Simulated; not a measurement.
# C₂H₇ClSSi: a spread of methods and bases, part 2 of 2

Gaussian basis; the settings change from run to run.

### 6 B3LYP/def2-SVP

in.yaml reads:

```yaml
crystal:
  periodic: [false, false, false]
  atoms:
    - {symbol: C, position_ang: [-1.394777, 1.031054, 0.108686]}
    - {symbol: Si, position_ang: [0.106753, 0.084265, -0.432317]}
    - {symbol: C, position_ang: [1.126310, -0.571925, 0.974758]}
    - {symbol: S, position_ang: [-0.604510, -1.490613, -1.686448]}
    - {symbol: Cl, position_ang: [1.330227, 1.358398, -1.513135]}
    - {symbol: H, position_ang: [-1.947560, 1.407470, -0.754111]}
    - {symbol: H, position_ang: [-1.099139, 1.884114, 0.723721]}
    - {symbol: H, position_ang: [-2.058929, 0.392331, 0.696262]}
    - {symbol: H, position_ang: [1.996942, -1.116694, 0.604052]}
    - {symbol: H, position_ang: [1.481855, 0.250499, 1.600479]}
    - {symbol: H, position_ang: [0.529776, -1.251033, 1.588368]}
    - {symbol: H, position_ang: [0.610050, -2.032964, -1.876413]}
basis:
  gaussian: {orbitals: def2-SVP}
hamiltonian: {xc: {name: B3LYP}}
output: {forces: true}
```

Started as:

```
> dft run in.yaml --threads 4 --pin off --events-out ev --progress --plain --max-ram 10444MiB
```

The program printed (excerpt; [...] marks lines left out):

```text
Functional definition: B3LYP
  name "B3LYP"
  cite "Stephens, Devlin, Chabalowski & Frisch, J. Phys. Chem. 98, 11623 (1994) doi:10.1021/j100096a001"
  cite "Becke, Phys. Rev. A 38, 3098 (1988) doi:10.1103/PhysRevA.38.3098"
  cite "Lee, Yang & Parr, Phys. Rev. B 37, 785 (1988) doi:10.1103/PhysRevB.37.785"
  cite "Vosko, Wilk & Nusair, Can. J. Phys. 58, 1200 (1980) doi:10.1139/p80-159"
[...]
1143 factors; integrals over basis functions are off by at most 1.2e-3 eV
[...]
mean field -33416.95641096 eV, -1228.0504972761 hartree, gradient 2.1e-5 eV, S^2 0.000000; 0 other end points of the search recorded, 0 dependent functions left out
[...]
reference -33416.95667055 eV, -1228.0505068160 hartree; 33, 33 occupied and 84, 84 virtual orbitals, 1143 factors
Total energy: -33416.95667055 eV, -1228.0505068160 hartree
[...]
Atom 2 at     1.126310    -0.571925     0.974758 Å, force    -0.050648     0.004498     0.000975 eV/Å
Atom 3 at    -0.604510    -1.490613    -1.686448 Å, force    -0.353890    -0.231965    -0.201102 eV/Å
Atom 4 at     1.330227     1.358398    -1.513135 Å, force     0.333900     0.359103    -0.286081 eV/Å
Atom 5 at    -1.947560     1.407470    -0.754111 Å, force    -0.172213     0.118634    -0.241371 eV/Å
Atom 6 at    -1.099139     1.884114     0.723721 Å, force     0.064300     0.257049     0.182526 eV/Å
Atom 7 at    -2.058929     0.392331     0.696262 Å, force    -0.212685    -0.163075     0.175087 eV/Å
Atom 8 at     1.996942    -1.116694     0.604052 Å, force     0.267508    -0.159999    -0.088223 eV/Å
Atom 9 at     1.481855     0.250499     1.600479 Å, force     0.117064     0.222669     0.197239 eV/Å
Atom 10 at     0.529776    -1.251033     1.588368 Å, force    -0.150969    -0.201930     0.200777 eV/Å
Atom 11 at     0.610050    -2.032964    -1.876413 Å, force     0.217819    -0.135218    -0.063294 eV/Å
Dipole moment:     0.003831    -0.099779     0.376604 e Å
```

Run time: 1.6 s. Hardware: 4 threads of AMD EPYC 7B13, shared host; peak memory 0.27 GiB.

Largest force 0.568 eV/Å, dipole 1.87 D.

### 7 PBEsol/def2-SVPD

Set apart from the defaults: unrestricted orbitals, D3(BJ) dispersion, high accuracy, the search for lower states set to light.

in.yaml, as its differences from that of step 6:

```diff
@@ -16,4 +16,6 @@
 basis:
-  gaussian: {orbitals: def2-SVP}
-hamiltonian: {xc: {name: B3LYP}}
-output: {forces: true}
+  gaussian: {orbitals: def2-SVPD}
+magnetization: {spin_polarized: true, initial_magnetization: 0}
+hamiltonian: {xc: {name: PBEsol}, dispersion: d3bj}
+accuracy: high
+scf: {lower_state_search: light}
```

The command is unchanged.

The program printed:

```text
Functional definition: PBEsol
  name "PBEsol"
  cite "Perdew et al., Phys. Rev. Lett. 100, 136406 (2008) doi:10.1103/PhysRevLett.100.136406"
  cite "Perdew, Burke & Ernzerhof, Phys. Rev. Lett. 77, 3865 (1996) doi:10.1103/PhysRevLett.77.3865"
  parent pbesol
  exchange = pbesol_x
  correlation = pbesol_c
3376 factors; integrals over basis functions are off by at most 3.7e-9 eV
mean field evaluation 1: about -33326.3168 eV, gradient 5.1e1 eV
mean field evaluation 2: about -33310.1909 eV, gradient 7.0e1 eV
mean field evaluation 4: about -33338.7516 eV, gradient 5.0e0 eV
mean field evaluation 8: about -33338.8848 eV, gradient 5.9e-2 eV
mean field evaluation 16: about -33338.8848 eV, gradient 9.1e-6 eV
mean field -33338.88478394 eV, -1225.1814179022 hartree, gradient 1.7e-8 eV, S^2 0.000000; 0 other end points of the search recorded, 0 dependent functions left out
reference -33338.88478900 eV, -1225.1814180879 hartree; 33, 33 occupied and 141, 141 virtual orbitals, 3376 factors
Total energy: -33339.03665047 eV, -1225.1869988943 hartree
```

It took 8 s on 4 threads of AMD EPYC 7B13, shared host; peak memory 0.92 GiB.

⟨S²⟩ 0.000.

### 8 SPW92/aug-cc-pVTZ

Options: atoms shaken by 0.15 Å.

in.yaml reads:

```yaml
crystal:
  periodic: [false, false, false]
  atoms:
    - {symbol: C, position_ang: [-1.320560, 1.015318, 0.087318]}
    - {symbol: Si, position_ang: [0.013704, 0.104858, -0.094194]}
    - {symbol: C, position_ang: [1.199476, -0.501869, 0.909497]}
    - {symbol: S, position_ang: [-0.397400, -1.358515, -1.754933]}
    - {symbol: Cl, position_ang: [1.228720, 1.413639, -1.351488]}
    - {symbol: H, position_ang: [-2.031540, 1.559336, -0.838706]}
    - {symbol: H, position_ang: [-1.243426, 2.064627, 0.610730]}
    - {symbol: H, position_ang: [-2.065948, 0.318628, 0.757219]}
    - {symbol: H, position_ang: [2.070615, -1.058697, 0.563101]}
    - {symbol: H, position_ang: [1.387731, 0.203416, 1.366680]}
    - {symbol: H, position_ang: [0.545225, -1.258388, 1.457995]}
    - {symbol: H, position_ang: [0.536772, -1.851397, -1.716937]}
basis:
  gaussian: {orbitals: aug-cc-pVTZ}
hamiltonian: {xc: {name: SPW92}}
output: {forces: true}
```

Same command.

The program printed (excerpt; [...] marks lines left out):

```text
Functional definition: SPW92
  name "SPW92"
  cite "Dirac, Proc. Camb. Phil. Soc. 26, 376 (1930) doi:10.1017/S0305004100016108"
  cite "Slater, Phys. Rev. 81, 385 (1951) doi:10.1103/PhysRev.81.385"
  cite "Perdew & Wang, Phys. Rev. B 45, 13244 (1992) doi:10.1103/PhysRevB.45.13244"
[...]
1857 factors; their error is unknown
[...]
mean field -33292.71798842 eV, -1223.4848194598 hartree, gradient 3.7e-5 eV, S^2 0.000000; 0 other end points of the search recorded, 0 dependent functions left out
[...]
reference -33292.71805808 eV, -1223.4848220198 hartree; 33, 33 occupied and 370, 370 virtual orbitals, 1857 factors
Total energy: -33292.71805808 eV, -1223.4848220198 hartree
Atom 0 at    -1.320560     1.015318     0.087318 Å, force    -9.154522     5.375260     1.757280 eV/Å
Atom 1 at     0.013704     0.104858    -0.094194 Å, force     3.623536    -1.729144    -8.706575 eV/Å
Atom 2 at     1.199476    -0.501869     0.909497 Å, force    -2.501581   -14.588975    -4.329532 eV/Å
Atom 3 at    -0.397400    -1.358515    -1.754933 Å, force   -15.494048     8.162397     0.349612 eV/Å
Atom 4 at     1.228720     1.413639    -1.351488 Å, force    -0.080891     0.131327     0.465806 eV/Å
Atom 5 at    -2.031540     1.559336    -0.838706 Å, force     2.173957    -2.356101     1.956801 eV/Å
Atom 6 at    -1.243426     2.064627     0.610730 Å, force     0.345750    -1.912520    -0.131963 eV/Å
Atom 7 at    -2.065948     0.318628     0.757219 Å, force     1.017238     1.720619    -1.279510 eV/Å
Atom 8 at     2.070615    -1.058697     0.563101 Å, force    -0.098002     0.194470    -0.516334 eV/Å
Atom 9 at     1.387731     0.203416     1.366680 Å, force     4.093035    12.281542     9.259224 eV/Å
Atom 10 at     0.545225    -1.258388     1.457995 Å, force     0.965800     0.545886     0.412104 eV/Å
Atom 11 at     0.536772    -1.851397    -1.716937 Å, force    15.109727    -7.824761     0.763087 eV/Å
Dipole moment:    -0.276617    -0.054117     0.847983 e Å
```

Wall time 4.2 s (4 threads of AMD EPYC 7B13, shared host); peak memory 0.91 GiB.

Largest force 17.516 eV/Å, dipole 4.29 D.

### 9 revPBE/cc-pVTZ

Options: D4 dispersion.

in.yaml reads:

```yaml
crystal:
  periodic: [false, false, false]
  atoms:
    - {symbol: C, position_ang: [-1.394777, 1.031054, 0.108686]}
    - {symbol: Si, position_ang: [0.106753, 0.084265, -0.432317]}
    - {symbol: C, position_ang: [1.126310, -0.571925, 0.974758]}
    - {symbol: S, position_ang: [-0.604510, -1.490613, -1.686448]}
    - {symbol: Cl, position_ang: [1.330227, 1.358398, -1.513135]}
    - {symbol: H, position_ang: [-1.947560, 1.407470, -0.754111]}
    - {symbol: H, position_ang: [-1.099139, 1.884114, 0.723721]}
    - {symbol: H, position_ang: [-2.058929, 0.392331, 0.696262]}
    - {symbol: H, position_ang: [1.996942, -1.116694, 0.604052]}
    - {symbol: H, position_ang: [1.481855, 0.250499, 1.600479]}
    - {symbol: H, position_ang: [0.529776, -1.251033, 1.588368]}
    - {symbol: H, position_ang: [0.610050, -2.032964, -1.876413]}
basis:
  gaussian: {orbitals: cc-pVTZ}
hamiltonian: {xc: {name: revPBE}, dispersion: d4}
```

Launched as before.

The program printed:

```text
Functional definition: revPBE
  name "revPBE"
  cite "Zhang & Yang, Phys. Rev. Lett. 80, 890 (1998) doi:10.1103/PhysRevLett.80.890"
  cite "Perdew, Burke & Ernzerhof, Phys. Rev. Lett. 77, 3865 (1996) doi:10.1103/PhysRevLett.77.3865"
  parameter kappa = 1.245
  parameter beta = 0.06672455060314922
  exchange = pbe_x(kappa = kappa, mu = beta*pi^2/3)
  correlation = pbe_c(beta = beta)
1564 factors; their error is unknown
mean field evaluation 1: about -33408.0089 eV, gradient 8.0e1 eV
mean field evaluation 2: about -33388.6998 eV, gradient 1.1e2 eV
mean field evaluation 4: about -33422.3758 eV, gradient 9.5e0 eV
mean field evaluation 8: about -33422.6051 eV, gradient 1.3e-1 eV
mean field evaluation 16: about -33422.5470 eV, gradient 2.1e-4 eV
mean field -33422.54701828 eV, -1228.2559483059 hartree, gradient 3.9e-5 eV, S^2 0.000000; 0 other end points of the search recorded, 0 dependent functions left out
reference -33422.54707184 eV, -1228.2559502742 hartree; 33, 33 occupied and 227, 227 virtual orbitals, 1564 factors
Total energy: -33423.46688350 eV, -1228.2897527292 hartree
```

Wall time 2.1 s (4 threads of AMD EPYC 7B13, shared host); peak memory 0.4 GiB.

### 10 B3LYP/pcseg-2

Set apart from the defaults: multiplicity 3, density fitting with cc-pVTZ-jkfit, a point charge of 1.00 e beside it.

in.yaml, as its differences from that of step 9:

```diff
@@ -16,3 +16,4 @@
 basis:
-  gaussian: {orbitals: cc-pVTZ}
-hamiltonian: {xc: {name: revPBE}, dispersion: d4}
+  gaussian: {orbitals: pcseg-2, fitting: {mean_field: cc-pVTZ-jkfit}, point_charges: [{charge: 1.00, position_ang: [5.544, 0.254, 0.884]}]}
+magnetization: {spin_polarized: true, initial_magnetization: 2}
+hamiltonian: {xc: {name: B3LYP}}
```

Launched as before.

The program printed (excerpt; [...] marks lines left out):

```text
Functional definition: B3LYP
  name "B3LYP"
  cite "Stephens, Devlin, Chabalowski & Frisch, J. Phys. Chem. 98, 11623 (1994) doi:10.1021/j100096a001"
  cite "Becke, Phys. Rev. A 38, 3098 (1988) doi:10.1103/PhysRevA.38.3098"
  cite "Lee, Yang & Parr, Phys. Rev. B 37, 785 (1988) doi:10.1103/PhysRevB.37.785"
  cite "Vosko, Wilk & Nusair, Can. J. Phys. 58, 1200 (1980) doi:10.1139/p80-159"
[...]
731 factors; integrals over basis functions are off by at most 9.4e-1 eV
[...]
mean field -33425.83665501 eV, -1228.3768402257 hartree, gradient 2.4e-5 eV, S^2 2.004613; 5 other end points of the search recorded, 0 dependent functions left out
reference -33425.83695898 eV, -1228.3768513966 hartree; 34, 32 occupied and 226, 228 virtual orbitals, 731 factors
Total energy: -33425.83695898 eV, -1228.3768513966 hartree
```

It took 10 s on 4 threads of AMD EPYC 7B13, shared host; peak memory 0.69 GiB.

⟨S²⟩ 2.005.

### 11 The runs in one table

| level | charge | multiplicity | geometry | functions | energy (eV) | time |
| --- | --- | --- | --- | --- | --- | --- |
| revPBE/cc-pVTZ | 1 | 2 | relaxed | 260 | -33414.080 | 3.5 s |
| wB97/6-31G* | 0 | 1 | shaken | 101 | -33422.819 | 2.3 s |
| RPBE/ANO-RCC-VTZP | -1 | 2 | scaled | 260 | -33510.532 | 16 s |
| PBEsol/cc-pVTZ-DK | 0 | 1 | shaken | 260 | -33437.101 | 16 s |
| B3LYP/def2-SVP | 0 | 1 | relaxed | 117 | -33416.957 | 1.6 s |
| PBEsol/def2-SVPD | 0 | 1 | relaxed | 174 | -33339.037 | 8 s |
| SPW92/aug-cc-pVTZ | 0 | 1 | shaken | 403 | -33292.718 | 4.2 s |
| revPBE/cc-pVTZ | 0 | 1 | relaxed | 260 | -33423.467 | 2.1 s |
| B3LYP/pcseg-2 | 0 | 3 | relaxed, point charge | 260 | -33425.837 | 10 s |

### 12 Summary of results

The summary covers parts 1 to 2.

| quantity | value |
| --- | --- |
| runs | 9 |
| quickest | B3LYP/def2-SVP, 1.6 s |
| slowest | RPBE/ANO-RCC-VTZP, 16 s |
| spread of total energies, same state and geometry | 84.4 eV |

Run time spans a factor of 10, from B3LYP/def2-SVP to RPBE/ANO-RCC-VTZP. The jobs differ in tasks and options as well as level. Total energies at one charge and spin differ by 84 eV between levels, so only differences within one level mean anything. At the PBE0-D4/def2-TZVP geometry and in the same state, runs without warnings or point charges leave forces up to 0.57 eV/Å (B3LYP/def2-SVP), against 17.5 eV/Å where the atoms were moved.
